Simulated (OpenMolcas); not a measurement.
# Pt⁶⁺ among point charges: CASSCF and CASPT2 levels and susceptibility, part 2 of 2

How does a field of 6 point charges split the states of Pt⁶⁺, and what χT follows?

OpenMolcas 26.06; ANO-RCC-VDZP, DKH2, active space 4 electrons in 5 orbitals (5d), orbitals: per spin and parity. Surroundings: 6 point charges of -1.7 e arranged as an octahedron (Oh), 2.06 Å from the ion.

**7. CASPT2: IPEA 0.25, imaginary shift 0.1 (closed shells correlated: 5s 5p)**

File a.inp:

```
>>> COPY JOB001 $Project.JobIph
&CASPT2
Multistate=5 1 2 3 4 5
NoMult
Frozen=14 16
IPEA=0.25
Imaginary=0.1
MaxIter=60
WThr=0.0 0.3 0.05
PrWF=0.5
NoMix
>>> COPY JOB002 $Project.JobIph
&CASPT2
Multistate=45 1 2 3 4 5 6 7 8 9 10 11 12 13 14 15 16 17 18 19 20 21 22
23 24 25 26 27 28 29 30 31 32 33 34 35 36 37 38 39 40 41 42 43 44 45
NoMult
Frozen=14 16
IPEA=0.25
Imaginary=0.1
MaxIter=60
WThr=0.0 0.3 0.05
PrWF=0.5
NoMix
>>> COPY JOB003 $Project.JobIph
&CASPT2
Multistate=50 1 2 3 4 5 6 7 8 9 10 11 12 13 14 15 16 17 18 19 20 21 22
23 24 25 26 27 28 29 30 31 32 33 34 35 36 37 38 39 40 41 42 43 44 45 46
47 48 49 50
NoMult
Frozen=14 16
IPEA=0.25
Imaginary=0.1
MaxIter=60
WThr=0.0 0.3 0.05
PrWF=0.5
NoMix
```

The log of the run:

```text
Orbital specifications:
      -----------------------

      Symmetry species                           1   2
                                                ag  au
      Frozen orbitals                           14  16
      Inactive orbitals                          1   3
      Active orbitals                            5   0
      Secondary orbitals                         7  13
      Deleted orbitals                           0   0
      Number of basis functions                 27  32
Type of calculation                        SS-CASPT2
      Fock operator                              state-specific
      IPEA shift                                 0.25
      Real shift                                 0.00
      Imaginary shift                            0.10
      The input orbitals will be transformed to quasi-canonical
Reference energy:      -18403.2394158725
      E2 (Non-variational):      -0.1547115980
      Shift correction:          -0.0000524738
      E2 (Variational):          -0.1547640718
      Total energy:          -18403.3941799443
      Residual norm:              0.0000006150
      Reference weight:           0.97304
      Contributions to the CASPT2 correlation energy
      Active & Virtual Only:         -0.0205010351
      One Inactive Excited:          -0.0782238835
      Two Inactive Excited:          -0.0559866794
Reference energy:      -18403.2394158725
      E2 (Non-variational):      -0.1546892619
      Shift correction:          -0.0000524464
      E2 (Variational):          -0.1547417083
      Total energy:          -18403.3941575808
      Residual norm:              0.0000005958
      Reference weight:           0.97305
      Contributions to the CASPT2 correlation energy
      Active & Virtual Only:         -0.0205009345
      One Inactive Excited:          -0.0782013891
      Two Inactive Excited:          -0.0559869383
::    CASPT2 Root  1     Total energy: -18403.39417994
::    CASPT2 Root  2     Total energy: -18403.39415758
::    CASPT2 Root  3     Total energy: -18403.37304853
::    CASPT2 Root  4     Total energy: -18403.37304853
::    CASPT2 Root  5     Total energy: -18403.37304858
Orbital specifications:
      -----------------------

      Symmetry species                           1   2
                                                ag  au
      Frozen orbitals                           14  16
      Inactive orbitals                          1   3
      Active orbitals                            5   0
      Secondary orbitals                         7  13
      Deleted orbitals                           0   0
      Number of basis functions                 27  32
Type of calculation                        SS-CASPT2
      Fock operator                              state-specific
      IPEA shift                                 0.25
      Real shift                                 0.00
      Imaginary shift                            0.10
      The input orbitals will be transformed to quasi-canonical
Reference energy:      -18403.1545968403
      E2 (Non-variational):      -0.1572602551
      Shift correction:          -0.0000553550
      E2 (Variational):          -0.1573156101
      Total energy:          -18403.3119124505
      Residual norm:              0.0000002166
      Reference weight:           0.97253
      Contributions to the CASPT2 correlation energy
      Active & Virtual Only:         -0.0215228952
      One Inactive Excited:          -0.0804568193
      Two Inactive Excited:          -0.0552805405
Reference energy:      -18403.1545968403
      E2 (Non-variational):      -0.1573582789
      Shift correction:          -0.0000551986
      E2 (Variational):          -0.1574134775
      Total energy:          -18403.3120103178
      Residual norm:              0.0000002136
      Reference weight:           0.97251
      Contributions to the CASPT2 correlation energy
      Active & Virtual Only:         -0.0215174638
      One Inactive Excited:          -0.0805564008
      Two Inactive Excited:          -0.0552844143
::    CASPT2 Root  1     Total energy: -18403.31191245
::    CASPT2 Root  2     Total energy: -18403.31201032
::    CASPT2 Root  3     Total energy: -18403.31193566
::    CASPT2 Root  4     Total energy: -18403.29958460
::    CASPT2 Root  5     Total energy: -18403.29968148
::    CASPT2 Root  6     Total energy: -18403.29745642
::    CASPT2 Root  7     Total energy: -18403.29774194
::    CASPT2 Root  8     Total energy: -18403.29763472
::    CASPT2 Root  9     Total energy: -18403.29491929
::    CASPT2 Root 10     Total energy: -18403.29470761
::    CASPT2 Root 11     Total energy: -18403.29472012
::    CASPT2 Root 12     Total energy: -18403.29075532
::    CASPT2 Root 13     Total energy: -18403.28446596
::    CASPT2 Root 14     Total energy: -18403.27852350
::    CASPT2 Root 15     Total energy: -18403.27851452
::    CASPT2 Root 16     Total energy: -18403.27857418
::    CASPT2 Root 17     Total energy: -18403.27538316
::    CASPT2 Root 18     Total energy: -18403.27532432
::    CASPT2 Root 19     Total energy: -18403.27549222
::    CASPT2 Root 20     Total energy: -18403.27477122
::    CASPT2 Root 21     Total energy: -18403.27460571
::    CASPT2 Root 22     Total energy: -18403.27006276
::    CASPT2 Root 23     Total energy: -18403.27013930
::    CASPT2 Root 24     Total energy: -18403.26994395
::    CASPT2 Root 25     Total energy: -18403.25651398
::    CASPT2 Root 26     Total energy: -18403.25731608
::    CASPT2 Root 27     Total energy: -18403.25727498
::    CASPT2 Root 28     Total energy: -18403.25702387
::    CASPT2 Root 29     Total energy: -18403.25700971
::    CASPT2 Root 30     Total energy: -18403.25694853
Orbital specifications:
      -----------------------

      Symmetry species                           1   2
                                                ag  au
      Frozen orbitals                           14  16
      Inactive orbitals                          1   3
      Active orbitals                            5   0
      Secondary orbitals                         7  13
      Deleted orbitals                           0   0
      Number of basis functions                 27  32
Type of calculation                        SS-CASPT2
      Fock operator                              state-specific
      IPEA shift                                 0.25
      Real shift                                 0.00
      Imaginary shift                            0.10
      The input orbitals will be transformed to quasi-canonical
Reference energy:      -18403.1063102002
      E2 (Non-variational):      -0.1604395190
      Shift correction:          -0.0000559778
      E2 (Variational):          -0.1604954968
      Total energy:          -18403.2668056971
      Residual norm:              0.0000001589
      Reference weight:           0.97187
      Contributions to the CASPT2 correlation energy
      Active & Virtual Only:         -0.0216688038
      One Inactive Excited:          -0.0837860075
      Two Inactive Excited:          -0.0549847076
Reference energy:      -18403.1063102002
      E2 (Non-variational):      -0.1602474167
      Shift correction:          -0.0000557602
      E2 (Variational):          -0.1603031769
      Total energy:          -18403.2666133771
      Residual norm:              0.0000001579
      Reference weight:           0.97193
      Contributions to the CASPT2 correlation energy
      Active & Virtual Only:         -0.0216112545
      One Inactive Excited:          -0.0837163071
      Two Inactive Excited:          -0.0549198551
::    CASPT2 Root  1     Total energy: -18403.26680570
::    CASPT2 Root  2     Total energy: -18403.26661338
::    CASPT2 Root  3     Total energy: -18403.26680542
::    CASPT2 Root  4     Total energy: -18403.26457013
::    CASPT2 Root  5     Total energy: -18403.26434298
::    CASPT2 Root  6     Total energy: -18403.25327205
::    CASPT2 Root  7     Total energy: -18403.25412343
::    CASPT2 Root  8     Total energy: -18403.25410370
::    CASPT2 Root  9     Total energy: -18403.25406664
::    CASPT2 Root 10     Total energy: -18403.25521373
::    CASPT2 Root 11     Total energy: -18403.24937351
::    CASPT2 Root 12     Total energy: -18403.24909230
::    CASPT2 Root 13     Total energy: -18403.24916780
::    CASPT2 Root 14     Total energy: -18403.23337847
::    CASPT2 Root 15     Total energy: -18403.23338323
::    CASPT2 Root 16     Total energy: -18403.23329408
::    CASPT2 Root 17     Total energy: -18403.23711015
::    CASPT2 Root 18     Total energy: -18403.23705258
::    CASPT2 Root 19     Total energy: -18403.22661813
::    CASPT2 Root 20     Total energy: -18403.22453039
::    CASPT2 Root 21     Total energy: -18403.22432776
::    CASPT2 Root 22     Total energy: -18403.21470353
::    CASPT2 Root 23     Total energy: -18403.21475728
::    CASPT2 Root 24     Total energy: -18403.21484515
::    CASPT2 Root 25     Total energy: -18403.20285049
::    CASPT2 Root 26     Total energy: -18403.20277709
::    CASPT2 Root 27     Total energy: -18403.20293102
::    CASPT2 Root 28     Total energy: -18403.19728609
::    CASPT2 Root 29     Total energy: -18403.18897006
::    CASPT2 Root 30     Total energy: -18403.18903413
```

This run took 6.3 s in all on 1 thread of Arm Neoverse V2, shared host.

SS-CASPT2: lowest energy less the reference's lowest, -0.1548 hartree; reference weights 0.964 to 0.973.

Spin-free states, with their symmetry labels:

```csv
state,degeneracy,E (cm-1),free-ion L (%)
5E,2,0,D (100)
5T2,3,4635,D (100)
3T1,3,18044,H (66)
3E,2,20748,H (96)
3T1,3,21192,H (44)
3T2,3,21813,H (62)
3A2,1,22697,F (100)
3A1,1,24077,G (100)
3T1,3,25378,H (67)
3T2,3,26067,F (51)
3E,2,26223,G (89)
3T1,3,27241,G (63)
1T2,3,27967,I (59)
1E,2,28469,I (87)
3T1,3,30097,F (43)
3T2,3,30106,G (83)
1A1,1,30497,I (46)
1T2,3,30742,I (53)
1A2,1,30923,I (99)
3E,2,31793,D (91)
1T1,3,31815,I (58)
3T2,3,33324,D (96)
1E,2,34477,G (87)
1T2,3,35295,I (85)
```

With spin-orbit coupling:

```csv
E (cm-1),Degeneracy,Label,2S+1
0,1,A1,5
7930,3,T1,5
13230,2,E,5
14260,3,T2,5
16720,1,A2,5
18680,3,T2,5
19520,3,T1,5
20770,1,A1,5
20830,2,E,5
21110,3,T2,5
21280,3,T1,5
26860,1,A1,3
29710,3,T2,3
30080,2,E,3
30990,3,T1,3
33090,3,T1,3
33700,1,A1,3
35410,3,T2,3
35880,3,T2,3
36390,2,E,3
36870,3,T1,3
38050,3,T1,3
38240,2,E,3
38450,1,A2,3
```

Powder χT (cm³ K/mol): 0.00 at 2 K, 0.00 at 5 K, 0.00 at 10 K, 0.00 at 20 K, 0.01 at 50 K, 0.01 at 100 K, 0.02 at 150 K, 0.02 at 200 K, 0.03 at 250 K, 0.03 at 300 K.

A ligand-field fit to the states below 45000 cm-1 gives 10Dq = 4642 cm-1, B = 827 cm-1 and C = 4068 cm-1 (C/B = 4.92), with a deviation of 351 cm-1.

**8. The methods side by side**

A. CASSCF
B. SS-CASPT2, IPEA 0.25, imaginary shift 0.1 (closed shells correlated: 5s 5p)

```csv
method,ground state,first state of that spin (cm-1),first gap with spin-orbit (cm-1),χT at 300 K
A,5E,5T2 4550,7532.9,0.03
B,5E,5T2 4635,7928.4,0.03
```

**9. Results**

What follows sums up all 2 parts.

| quantity | value |
| --- | --- |
| method | SS-CASPT2, IPEA 0.25, imaginary shift 0.1 (closed shells correlated: 5s 5p) |
| spin-free ground state | 5E, 2-fold in its orbital part |
| first state of the same spin within the active space | 5T2 at 4640 cm⁻¹ |
| lowest level | 1-fold A1 |
| next level | 7928.4 cm⁻¹ |
| χT at 300 K | 0.03 cm³ K/mol |
| effective moment at 300 K | 0.49 μB |

Cost by method:

```csv
method,time of its own steps,time with the reference
A. CASSCF,20 s,20 s
"B. SS-CASPT2, IPEA 0.25, imaginary shift 0.1, +5s 5p",6.3 s,26 s
```

Times are of one thread on a shared host.

**Reading.** The spin-free ground state (5E) comes to 100 % from free-ion D terms and keeps the highest spin of the shell. χT at 300 K is 0.03, against 3.01 cm³ K/mol for the spin alone, so spin-orbit coupling lowers it. An active space of the d shell alone favours high spin; real ions in strong fields can be low spin. A ligand-field fit to the states below 45000 cm-1 gives 10Dq = 4642 cm-1, B = 827 cm-1 and C = 4068 cm-1 (C/B = 4.92), with a deviation of 351 cm-1. CASPT2 does not keep the components of a term degenerate, and the means are used. An orbital doublet at a regular site is open to a Jahn-Teller distortion, which this geometry leaves out. The field of point charges can differ much from that of real complexes. With metal d orbitals alone active, the gaps between spin states are rough; where two lie within a few thousand cm-1, their order is open. This is an electrostatic model: the charges have no orbitals.
